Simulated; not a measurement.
# C₇H₁₇P: a spread of methods and bases

How do the results and run time of C₇H₁₇P respond when the settings are drawn wide?

Program: an electronic-structure code, Gaussian basis. Level of theory: the settings change from run to run. These are calculated values, not measurements.

### Step 1. The molecule

An earlier PBE0-D4 in a triple-zeta def2 set relaxation fixed the geometry.

25 atoms, charge 0, spin multiplicity 1.

Atoms are counted from 1 here; the program's logs count them from 0.

Bond lengths: C1–C2 1.522 Å, C1–H9 1.094 Å, C1–H10 1.091 Å, C1–H11 1.094 Å, C2–C3 1.524 Å, C2–P4 1.860 Å, C2–H12 1.097 Å, C3–H13 1.094 Å, C3–H14 1.094 Å, C3–H15 1.091 Å, P4–C5 1.842 Å, P4–C6 1.869 Å, C5–H16 1.092 Å, C5–H17 1.091 Å, C5–H18 1.094 Å, C6–C7 1.524 Å, C6–C8 1.521 Å, C6–H19 1.098 Å and more. Angles: C2–C1–H9 110.9°, C2–C1–H10 112.4°, C2–C1–H11 110.4°, H9–C1–H10 107.8°, H9–C1–H11 107.7°, H10–C1–H11 107.5°, C1–C2–C3 110.2°, C1–C2–P4 111.1°, C1–C2–H12 109.1°, C3–C2–P4 109.1°, C3–C2–H12 108.6°, P4–C2–H12 108.7°, C2–C3–H13 110.3°, C2–C3–H14 110.9°, C2–C3–H15 112.3°, H13–C3–H14 107.7°, H13–C3–H15 107.6°, H14–C3–H15 107.9° and more.

### Step 2. B2PLYP/aug-pcseg-2

This run has atoms shaken by 0.03 Å.

The input, in.yaml:

```yaml
crystal:
  periodic: [false, false, false]
  atoms:
    - {symbol: C, position_ang: [1.270783, -1.614458, -0.633248]}
    - {symbol: C, position_ang: [-0.171479, -1.165755, -0.664739]}
    - {symbol: C, position_ang: [-1.205448, -2.362726, -0.729642]}
    - {symbol: P, position_ang: [-0.580024, -0.211626, 0.908486]}
    - {symbol: C, position_ang: [-2.246417, 0.427218, 0.500454]}
    - {symbol: C, position_ang: [0.398322, 1.377965, 0.820710]}
    - {symbol: C, position_ang: [1.785448, 1.270532, 1.486089]}
    - {symbol: C, position_ang: [0.485246, 1.991588, -0.581362]}
    - {symbol: H, position_ang: [1.440503, -2.212210, 0.197432]}
    - {symbol: H, position_ang: [1.921797, -0.783327, -0.625310]}
    - {symbol: H, position_ang: [1.416585, -2.237792, -1.523934]}
    - {symbol: H, position_ang: [-0.410331, -0.434416, -1.480780]}
    - {symbol: H, position_ang: [-0.954619, -2.889192, -1.679068]}
    - {symbol: H, position_ang: [-1.166560, -2.956784, 0.040468]}
    - {symbol: H, position_ang: [-2.199810, -1.988883, -0.862674]}
    - {symbol: H, position_ang: [-2.592176, 1.167753, 1.218371]}
    - {symbol: H, position_ang: [-3.034345, -0.330072, 0.558616]}
    - {symbol: H, position_ang: [-2.279591, 0.906753, -0.519392]}
    - {symbol: H, position_ang: [-0.283241, 2.055189, 1.433637]}
    - {symbol: H, position_ang: [1.651875, 0.817511, 2.538930]}
    - {symbol: H, position_ang: [2.256583, 2.209965, 1.589634]}
    - {symbol: H, position_ang: [2.463924, 0.546968, 0.967090]}
    - {symbol: H, position_ang: [-0.422457, 2.149010, -1.077727]}
    - {symbol: H, position_ang: [1.147392, 1.376520, -1.224275]}
    - {symbol: H, position_ang: [1.013124, 2.926845, -0.449014]}
basis:
  gaussian: {orbitals: aug-pcseg-2}
hamiltonian: {xc: {name: B2PLYP}}
output: {forces: true}
```

Started as:

```
dft run in.yaml --threads 4 --pin off --events-out ev --progress --plain --max-ram 46080MiB --backend cuda --devices 0, --max-vram 37GiB
```

Log, cut to the lines that bear on the results:

```text
Functional definition: B2PLYP
  name "B2PLYP"
  cite "Grimme, J. Chem. Phys. 124, 034108 (2006) doi:10.1063/1.2148954"
  cite "Becke, Phys. Rev. A 38, 3098 (1988) doi:10.1103/PhysRevA.38.3098"
  cite "Lee, Yang & Parr, Phys. Rev. B 37, 785 (1988) doi:10.1103/PhysRevB.37.785"
[...]
4449 factors; integrals over basis functions are off by at most 1.2e-3 eV
[...]
mean field -16804.84425781 eV, -617.5666357421 hartree, gradient 2.9e-6 eV, S^2 0.000000; 0 other end points of the search recorded, 0 dependent functions left out
12 core orbitals not correlated: weight in the atoms' cores, before any rotation towards them, 1.000 or more for the frozen orbitals, at most 0.000 for the correlated occupied ones
reference -16804.84453025 eV, -617.5666457541 hartree; 25, 25 occupied and 726, 726 virtual orbitals, 4449 factors
second order -46.52726265 eV of doubles, -0.00000000 eV of singles
[...]
Total energy: -16817.40689117 eV, -618.0283040026 hartree
Atom 0 at     1.270783    -1.614458    -0.633248 Å, force    -1.366430    -0.198405    -2.119048 eV/Å
Atom 1 at    -0.171479    -1.165755    -0.664739 Å, force    -1.858128     0.784580     0.641807 eV/Å
Atom 2 at    -1.205448    -2.362726    -0.729642 Å, force     1.340436     3.745447    -5.525577 eV/Å
Atom 3 at    -0.580024    -0.211626     0.908486 Å, force     0.220653    -0.609139     0.612722 eV/Å
[...]
Atom 9 at     1.921797    -0.783327    -0.625310 Å, force     0.856758     0.684961    -0.150076 eV/Å
Atom 10 at     1.416585    -2.237792    -1.523934 Å, force     0.443214     0.201230     0.108645 eV/Å
Atom 11 at    -0.410331    -0.434416    -1.480780 Å, force     0.455864    -0.913011     0.294472 eV/Å
Atom 12 at    -0.954619    -2.889192    -1.679068 Å, force    -0.254715    -0.076390     0.746287 eV/Å
Atom 13 at    -1.166560    -2.956784     0.040468 Å, force     0.410192    -3.267049     4.200292 eV/Å
Atom 14 at    -2.199810    -1.988883    -0.862674 Å, force    -0.540932     0.220008     0.044060 eV/Å
Atom 15 at    -2.592176     1.167753     1.218371 Å, force     0.357062     0.211870     0.116527 eV/Å
Atom 16 at    -3.034345    -0.330072     0.558616 Å, force     0.401890    -0.146991    -0.227219 eV/Å
Atom 17 at    -2.279591     0.906753    -0.519392 Å, force    -0.091877    -0.485847     0.907935 eV/Å
Atom 18 at    -0.283241     2.055189     1.433637 Å, force     1.033397    -0.650419    -0.474109 eV/Å
Atom 19 at     1.651875     0.817511     2.538930 Å, force     0.241759     0.800639    -1.517570 eV/Å
Atom 20 at     2.256583     2.209965     1.589634 Å, force     0.556560     1.028363    -0.018291 eV/Å
Atom 21 at     2.463924     0.546968     0.967090 Å, force    -0.570946     0.811529     0.227244 eV/Å
Atom 22 at    -0.422457     2.149010    -1.077727 Å, force    -1.362040     0.214922    -0.537638 eV/Å
Atom 23 at     1.147392     1.376520    -1.224275 Å, force    -0.451689     0.269786     0.248058 eV/Å
Atom 24 at     1.013124     2.926845    -0.449014 Å, force    -0.049153     0.481554    -0.312313 eV/Å
Dipole moment:    -0.018346     0.154347    -0.228772 e Å
```

It took 25 s on 1 × H100 (card shared with other runs) with 4 threads of AMD EPYC 7R13, shared host; peak host memory 11 GiB.

Largest force 6.809 eV/Å, dipole 1.33 D.

### Step 3. PBEsol/x2c-TZVPPall

This run has coordinates scaled by 1.05, D4 dispersion.

The input, in.yaml:

```yaml
crystal:
  periodic: [false, false, false]
  atoms:
    - {symbol: C, position_ang: [1.293120, -1.707919, -0.678616]}
    - {symbol: C, position_ang: [-0.217096, -1.183955, -0.682645]}
    - {symbol: C, position_ang: [-1.229485, -2.413663, -0.838751]}
    - {symbol: P, position_ang: [-0.631184, -0.220827, 0.965688]}
    - {symbol: C, position_ang: [-2.368188, 0.493082, 0.503293]}
    - {symbol: C, position_ang: [0.422914, 1.430548, 0.851540]}
    - {symbol: C, position_ang: [1.836369, 1.271142, 1.585451]}
    - {symbol: C, position_ang: [0.581890, 2.070019, -0.602952]}
    - {symbol: H, position_ang: [1.504388, -2.343484, 0.254572]}
    - {symbol: H, position_ang: [2.051927, -0.849955, -0.696320]}
    - {symbol: H, position_ang: [1.491170, -2.363916, -1.600927]}
    - {symbol: H, position_ang: [-0.366474, -0.470382, -1.573779]}
    - {symbol: H, position_ang: [-0.969740, -3.026294, -1.775310]}
    - {symbol: H, position_ang: [-1.163898, -3.115989, 0.067959]}
    - {symbol: H, position_ang: [-2.318288, -2.070836, -0.940724]}
    - {symbol: H, position_ang: [-2.662007, 1.281039, 1.282985]}
    - {symbol: H, position_ang: [-3.154177, -0.338750, 0.547209]}
    - {symbol: H, position_ang: [-2.400471, 0.974380, -0.538996]}
    - {symbol: H, position_ang: [-0.210413, 2.151941, 1.490317]}
    - {symbol: H, position_ang: [1.709924, 0.849180, 2.643915]}
    - {symbol: H, position_ang: [2.365984, 2.287822, 1.664520]}
    - {symbol: H, position_ang: [2.536469, 0.565083, 1.013774]}
    - {symbol: H, position_ang: [-0.427334, 2.212243, -1.128687]}
    - {symbol: H, position_ang: [1.241330, 1.417511, -1.278463]}
    - {symbol: H, position_ang: [1.083268, 3.101959, -0.535063]}
basis:
  gaussian: {orbitals: x2c-TZVPPall}
hamiltonian: {xc: {name: PBEsol}, dispersion: d4}
```

The command is unchanged.

Log:

```text
Functional definition: PBEsol
  name "PBEsol"
  cite "Perdew et al., Phys. Rev. Lett. 100, 136406 (2008) doi:10.1103/PhysRevLett.100.136406"
  cite "Perdew, Burke & Ernzerhof, Phys. Rev. Lett. 77, 3865 (1996) doi:10.1103/PhysRevLett.77.3865"
  parent pbesol
  exchange = pbesol_x
  correlation = pbesol_c
2557 factors; their error is unknown
mean field evaluation 1: about -16757.8151 eV, gradient 1.1e2 eV
mean field evaluation 2: about -16692.0736 eV, gradient 1.8e2 eV
mean field evaluation 4: about -16787.5052 eV, gradient 1.9e1 eV
mean field evaluation 8: about -16788.3881 eV, gradient 4.0e-1 eV
mean field evaluation 16: about -16788.3363 eV, gradient 5.1e-3 eV
mean field -16788.33626231 eV, -616.9599780968 hartree, gradient 3.4e-5 eV, S^2 0.000000; 0 other end points of the search recorded, 0 dependent functions left out
reference -16788.33632454 eV, -616.9599803838 hartree; 37, 37 occupied and 460, 460 virtual orbitals, 2557 factors
Total energy: -16788.57715834 eV, -616.9688308626 hartree
Relativity: scalar
```

Wall time 3.9 s (1 × H100 (card shared with other runs) with 4 threads of AMD EPYC 7R13, shared host); peak host memory 1.1 GiB.

### Step 4. B97/def2-TZVP

Set apart from the defaults: atoms shaken by 0.08 Å.

The input, in.yaml:

```yaml
crystal:
  periodic: [false, false, false]
  atoms:
    - {symbol: C, position_ang: [1.240843, -1.599117, -0.720554]}
    - {symbol: C, position_ang: [-0.209236, -1.088663, -0.766521]}
    - {symbol: C, position_ang: [-1.196617, -2.421937, -0.779049]}
    - {symbol: P, position_ang: [-0.544670, -0.193599, 0.869087]}
    - {symbol: C, position_ang: [-2.413597, 0.466578, 0.435352]}
    - {symbol: C, position_ang: [0.440706, 1.349063, 0.924995]}
    - {symbol: C, position_ang: [1.725841, 1.075902, 1.690182]}
    - {symbol: C, position_ang: [0.618784, 1.989002, -0.480157]}
    - {symbol: H, position_ang: [1.426687, -2.208237, 0.140776]}
    - {symbol: H, position_ang: [1.941704, -0.737870, -0.635308]}
    - {symbol: H, position_ang: [1.368852, -2.280131, -1.564204]}
    - {symbol: H, position_ang: [-0.319797, -0.457409, -1.459642]}
    - {symbol: H, position_ang: [-0.908902, -2.901868, -1.589277]}
    - {symbol: H, position_ang: [-0.961595, -2.969959, 0.129414]}
    - {symbol: H, position_ang: [-2.240833, -2.001275, -1.032324]}
    - {symbol: H, position_ang: [-2.424844, 1.298440, 1.188832]}
    - {symbol: H, position_ang: [-2.961927, -0.271488, 0.487009]}
    - {symbol: H, position_ang: [-2.197406, 0.959954, -0.614914]}
    - {symbol: H, position_ang: [-0.127949, 2.031260, 1.413523]}
    - {symbol: H, position_ang: [1.568096, 0.787006, 2.549816]}
    - {symbol: H, position_ang: [2.216628, 2.208379, 1.616416]}
    - {symbol: H, position_ang: [2.436018, 0.485984, 0.964907]}
    - {symbol: H, position_ang: [-0.519241, 2.005841, -1.037390]}
    - {symbol: H, position_ang: [1.240421, 1.512594, -1.289224]}
    - {symbol: H, position_ang: [1.080706, 3.039424, -0.447008]}
basis:
  gaussian: {orbitals: def2-TZVP}
hamiltonian: {xc: {name: B97}}
output: {forces: true}
```

Same command.

Log, cut to the lines that bear on the results:

```text
Functional definition: B97
  name "B97"
  cite "Becke, J. Chem. Phys. 107, 8554 (1997) doi:10.1063/1.475007"
[...]
      + integral(e_c_pw_opposite_spin*poly(b97_u_opposite, cos0, cos1, cos2))
2290 factors; their error is unknown
[...]
mean field -16820.52967948 eV, -618.1430643565 hartree, gradient 3.5e-5 eV, S^2 0.000000; 0 other end points of the search recorded, 0 dependent functions left out
[...]
reference -16820.52971452 eV, -618.1430656439 hartree; 37, 37 occupied and 319, 319 virtual orbitals, 2290 factors
Total energy: -16820.52971452 eV, -618.1430656439 hartree
Atom 0 at     1.240843    -1.599117    -0.720554 Å, force    -0.239214     0.663736    -0.331175 eV/Å
Atom 1 at    -0.209236    -1.088663    -0.766521 Å, force     0.708268    -5.999047     7.149428 eV/Å
Atom 2 at    -1.196617    -2.421937    -0.779049 Å, force    -1.000219     5.749822     1.998904 eV/Å
[...]
Atom 15 at    -2.424844     1.298440     1.188832 Å, force    -0.974416    -0.904831    -0.617116 eV/Å
Atom 16 at    -2.961927    -0.271488     0.487009 Å, force    -5.988283    -6.965498     0.547230 eV/Å
Atom 17 at    -2.197406     0.959954    -0.614914 Å, force    -1.216434    -1.099050     1.874297 eV/Å
Atom 18 at    -0.127949     2.031260     1.413523 Å, force    -1.870204     2.048492     1.947840 eV/Å
Atom 19 at     1.568096     0.787006     2.549816 Å, force    -1.001188    -3.197455     8.710196 eV/Å
Atom 20 at     2.216628     2.208379     1.616416 Å, force    -0.626024    -2.734290     0.937647 eV/Å
Atom 21 at     2.436018     0.485984     0.964907 Å, force    -1.174353     0.590725     2.031502 eV/Å
Atom 22 at    -0.519241     2.005841    -1.037390 Å, force     3.122430     0.511127     1.547908 eV/Å
Atom 23 at     1.240421     1.512594    -1.289224 Å, force    -0.333800    -0.292978     1.178547 eV/Å
Atom 24 at     1.080706     3.039424    -0.447008 Å, force    -1.025992    -1.088467     0.153261 eV/Å
Dipole moment:     0.073205     0.120742    -0.208656 e Å
```

Wall time 3.9 s (1 × H100 (card shared with other runs) with 4 threads of AMD EPYC 7R13, shared host); peak host memory 1 GiB.

Largest force 13.547 eV/Å, dipole 1.21 D.

### Step 5. wB97M-V/cc-pVTZ

This run has charge -1, multiplicity 2, density fitting with cc-pVTZ-jkfit, relativity set to scalar.

The input, in.yaml:

```yaml
crystal:
  periodic: [false, false, false]
  atoms:
    - {symbol: C, position_ang: [1.231543, -1.626589, -0.646301]}
    - {symbol: C, position_ang: [-0.206758, -1.127577, -0.650138]}
    - {symbol: C, position_ang: [-1.170938, -2.298727, -0.798810]}
    - {symbol: P, position_ang: [-0.601127, -0.210311, 0.919703]}
    - {symbol: C, position_ang: [-2.255417, 0.469602, 0.479327]}
    - {symbol: C, position_ang: [0.402776, 1.362427, 0.810990]}
    - {symbol: C, position_ang: [1.748923, 1.210611, 1.509953]}
    - {symbol: C, position_ang: [0.554181, 1.971447, -0.574240]}
    - {symbol: H, position_ang: [1.432751, -2.231889, 0.242450]}
    - {symbol: H, position_ang: [1.954217, -0.809481, -0.663162]}
    - {symbol: H, position_ang: [1.420161, -2.251349, -1.524692]}
    - {symbol: H, position_ang: [-0.349023, -0.447983, -1.498837]}
    - {symbol: H, position_ang: [-0.923562, -2.882185, -1.690772]}
    - {symbol: H, position_ang: [-1.108474, -2.967609, 0.064723]}
    - {symbol: H, position_ang: [-2.207894, -1.972225, -0.895927]}
    - {symbol: H, position_ang: [-2.535245, 1.220037, 1.221891]}
    - {symbol: H, position_ang: [-3.003978, -0.322619, 0.521152]}
    - {symbol: H, position_ang: [-2.286163, 0.927981, -0.513330]}
    - {symbol: H, position_ang: [-0.200394, 2.049467, 1.419350]}
    - {symbol: H, position_ang: [1.628499, 0.808743, 2.518014]}
    - {symbol: H, position_ang: [2.253318, 2.178878, 1.585257]}
    - {symbol: H, position_ang: [2.415684, 0.538175, 0.965499]}
    - {symbol: H, position_ang: [-0.406984, 2.106898, -1.074940]}
    - {symbol: H, position_ang: [1.182219, 1.350011, -1.217584]}
    - {symbol: H, position_ang: [1.031684, 2.954247, -0.509584]}
basis:
  gaussian: {orbitals: cc-pVTZ, fitting: {mean_field: cc-pVTZ-jkfit}}
total_charge: -1
magnetization: {spin_polarized: true, initial_magnetization: 1}
hamiltonian: {xc: {name: wB97M-V}, pseudopotentials: {relativity: scalar}}
output: {forces: true}
```

Same command.

Log:

```text
Functional definition: wB97M-V
  name "wB97M-V"
  cite "Mardirossian & Head-Gordon, J. Chem. Phys. 144, 214110 (2016) doi:10.1063/1.4952647"
  cite "Becke, J. Chem. Phys. 107, 8554 (1997) doi:10.1063/1.475007"
  cite "Vydrov & Van Voorhis, J. Chem. Phys. 133, 244103 (2010) doi:10.1063/1.3521275"
  # Of w^i u^j: cxij and so on, Table III.
  parameter omega = 0.3/bohr
  parameter cx = 0.15
  parameter cx01 = 1.007
  parameter cx10 = 0.259
  parameter css00 = 0.443
  parameter css04 = -1.437
  parameter css10 = -4.535
  parameter css20 = -3.390
  parameter css43 = 4.278
  parameter cos00 = 1.000
  parameter cos10 = 1.358
  parameter cos20 = 2.924
  parameter cos21 = -8.812
  parameter cos60 = -1.390
  parameter cos61 = 9.142
  parameter b = 6.0
  parameter c = 0.01
  gx(w, u) = 1 - cx + cx01*u + cx10*w
  gss(w, u) = css00 + css04*u^4 + css10*w + css20*w^2 + css43*w^4*u^3
  gos(w, u) = cos00 + cos10*w + (cos20 + cos21*u)*w^2 + (cos60 + cos61*u)*w^6
  exchange = spin_sum(e_x_unif_sr(omega)*gx(b97_w, b97_u_x)) + cx*exact_x_sr(omega) + exact_x_lr(omega)
  correlation = spin_sum(e_c_pw_mod_same_spin*gss(b97_w, b97_u_same))
      + integral(e_c_pw_mod_opposite_spin*gos(b97_w_opposite, b97_u_opposite)) + vv10(b, c)
1184 factors; integrals over basis functions are off by at most 6.9e-1 eV
1184 factors; integrals over basis functions are off by at most 3.7e-7 eV
mean field evaluation 1: about -16836.5907 eV, gradient 3.8e1 eV
mean field evaluation 2: about -16839.7737 eV, gradient 2.9e1 eV
mean field evaluation 4: about -16843.4773 eV, gradient 1.5e0 eV
mean field evaluation 8: about -16843.5146 eV, gradient 1.2e-1 eV
mean field evaluation 16: about -16843.5212 eV, gradient 5.7e-2 eV
mean field evaluation 32: about -16843.5259 eV, gradient 6.4e-6 eV
mean field -16843.52587837 eV, -618.9881590781 hartree, gradient 1.8e-7 eV, S^2 0.751169; 6 other end points of the search recorded, 0 dependent functions left out
the calculation of the forces begins
reference -16843.52594234 eV, -618.9881614289 hartree; 38, 37 occupied and 444, 445 virtual orbitals, 1184 factors
Total energy: -16843.52594234 eV, -618.9881614289 hartree
Relativity: scalar
Atom 0 at     1.231543    -1.626589    -0.646301 Å, force    -0.042011    -0.243075     0.144206 eV/Å
Atom 1 at    -0.206758    -1.127577    -0.650138 Å, force    -0.051778    -0.135269     0.171129 eV/Å
Atom 2 at    -1.170938    -2.298727    -0.798810 Å, force     0.010118    -0.235904     0.056571 eV/Å
Atom 3 at    -0.601127    -0.210311     0.919703 Å, force     0.397361    -0.093942     0.337333 eV/Å
Atom 4 at    -2.255417     0.469602     0.479327 Å, force    -0.381959     0.158829    -0.261050 eV/Å
Atom 5 at     0.402776     1.362427     0.810990 Å, force    -0.156295    -0.281269     0.040249 eV/Å
Atom 6 at     1.748923     1.210611     1.509953 Å, force     0.176482    -0.114239     0.087520 eV/Å
Atom 7 at     0.554181     1.971447    -0.574240 Å, force    -0.002788     0.021829     0.029732 eV/Å
Atom 8 at     1.432751    -2.231889     0.242450 Å, force     0.000238    -0.041450     0.073359 eV/Å
Atom 9 at     1.954217    -0.809481    -0.663162 Å, force     0.091564     0.200419    -0.116639 eV/Å
Atom 10 at     1.420161    -2.251349    -1.524692 Å, force    -0.015412     0.008986    -0.166211 eV/Å
Atom 11 at    -0.349023    -0.447983    -1.498837 Å, force     0.016967     0.086549    -0.259151 eV/Å
Atom 12 at    -0.923562    -2.882185    -1.690772 Å, force     0.016919     0.036934    -0.020329 eV/Å
Atom 13 at    -1.108474    -2.967609     0.064723 Å, force     0.004504    -0.014073    -0.015058 eV/Å
Atom 14 at    -2.207894    -1.972225    -0.895927 Å, force    -0.136427     0.093770    -0.040159 eV/Å
Atom 15 at    -2.535245     1.220037     1.221891 Å, force     0.028995     0.073945     0.021492 eV/Å
Atom 16 at    -3.003978    -0.322619     0.521152 Å, force     0.012555    -0.028557    -0.027471 eV/Å
Atom 17 at    -2.286163     0.927981    -0.513330 Å, force    -0.044452    -0.060184     0.098924 eV/Å
Atom 18 at    -0.200394     2.049467     1.419350 Å, force    -0.002307     0.076999     0.008918 eV/Å
Atom 19 at     1.628499     0.808743     2.518014 Å, force    -0.013664    -0.025682     0.070913 eV/Å
Atom 20 at     2.253318     2.178878     1.585257 Å, force     0.019774     0.113226    -0.038603 eV/Å
Atom 21 at     2.415684     0.538175     0.965499 Å, force    -0.054914     0.129919     0.026173 eV/Å
Atom 22 at    -0.406984     2.106898    -1.074940 Å, force    -0.068833    -0.017347    -0.147234 eV/Å
Atom 23 at     1.182219     1.350011    -1.217584 Å, force     0.048146    -0.046562    -0.163736 eV/Å
Atom 24 at     1.031684     2.954247    -0.509584 Å, force     0.147216     0.336150     0.089122 eV/Å
Dipole moment:    -0.338976    -0.106485     0.516307 e Å
```

Run time: 28 s. Hardware: 1 × H100 (card shared with other runs) with 4 threads of AMD EPYC 7R13, shared host; peak host memory 1.5 GiB.

Largest force 0.530 eV/Å, ⟨S²⟩ 0.751.

### Step 6. PBE0/def2-SVP

Set apart from the defaults: multiplicity 3, D3(BJ) with three-body dispersion, high accuracy, the search for lower states set to full.

in.yaml: that of step 5 with these lines changed.

```diff
@@ -29,6 +29,6 @@
 basis:
-  gaussian: {orbitals: cc-pVTZ, fitting: {mean_field: cc-pVTZ-jkfit}}
-total_charge: -1
-magnetization: {spin_polarized: true, initial_magnetization: 1}
-hamiltonian: {xc: {name: wB97M-V}, pseudopotentials: {relativity: scalar}}
-output: {forces: true}
+  gaussian: {orbitals: def2-SVP}
+magnetization: {spin_polarized: true, initial_magnetization: 2}
+hamiltonian: {xc: {name: PBE0}, dispersion: d3bjatm}
+accuracy: high
+scf: {lower_state_search: full}
```

Started as:

```
dft run in.yaml --threads 4 --pin off --events-out ev --progress --plain --max-ram 46080MiB --backend cpu
```

Log, cut to the lines that bear on the results:

```text
Functional definition: PBE0
  name "PBE0"
  cite "Adamo & Barone, J. Chem. Phys. 110, 6158 (1999) doi:10.1063/1.478522"
  cite "Perdew, Burke & Ernzerhof, Phys. Rev. Lett. 77, 3865 (1996) doi:10.1103/PhysRevLett.77.3865"
  parent pbe
[...]
5167 factors; integrals over basis functions are off by at most 2.8e-8 eV
[...]
mean field -16799.26869142 eV, -617.3617374564 hartree, gradient 6.0e-8 eV, S^2 2.004761; 6 other end points of the search recorded, 0 dependent functions left out
reference -16799.26869516 eV, -617.3617375937 hartree; 38, 36 occupied and 163, 165 virtual orbitals, 5167 factors
Total energy: -16799.89723714 eV, -617.3848360855 hartree
```

Run time: 1.8 min. Hardware: 4 threads of AMD EPYC 7R13, shared host; peak memory 2.1 GiB.

⟨S²⟩ 2.005.

(Continued in part 2 of 2.)
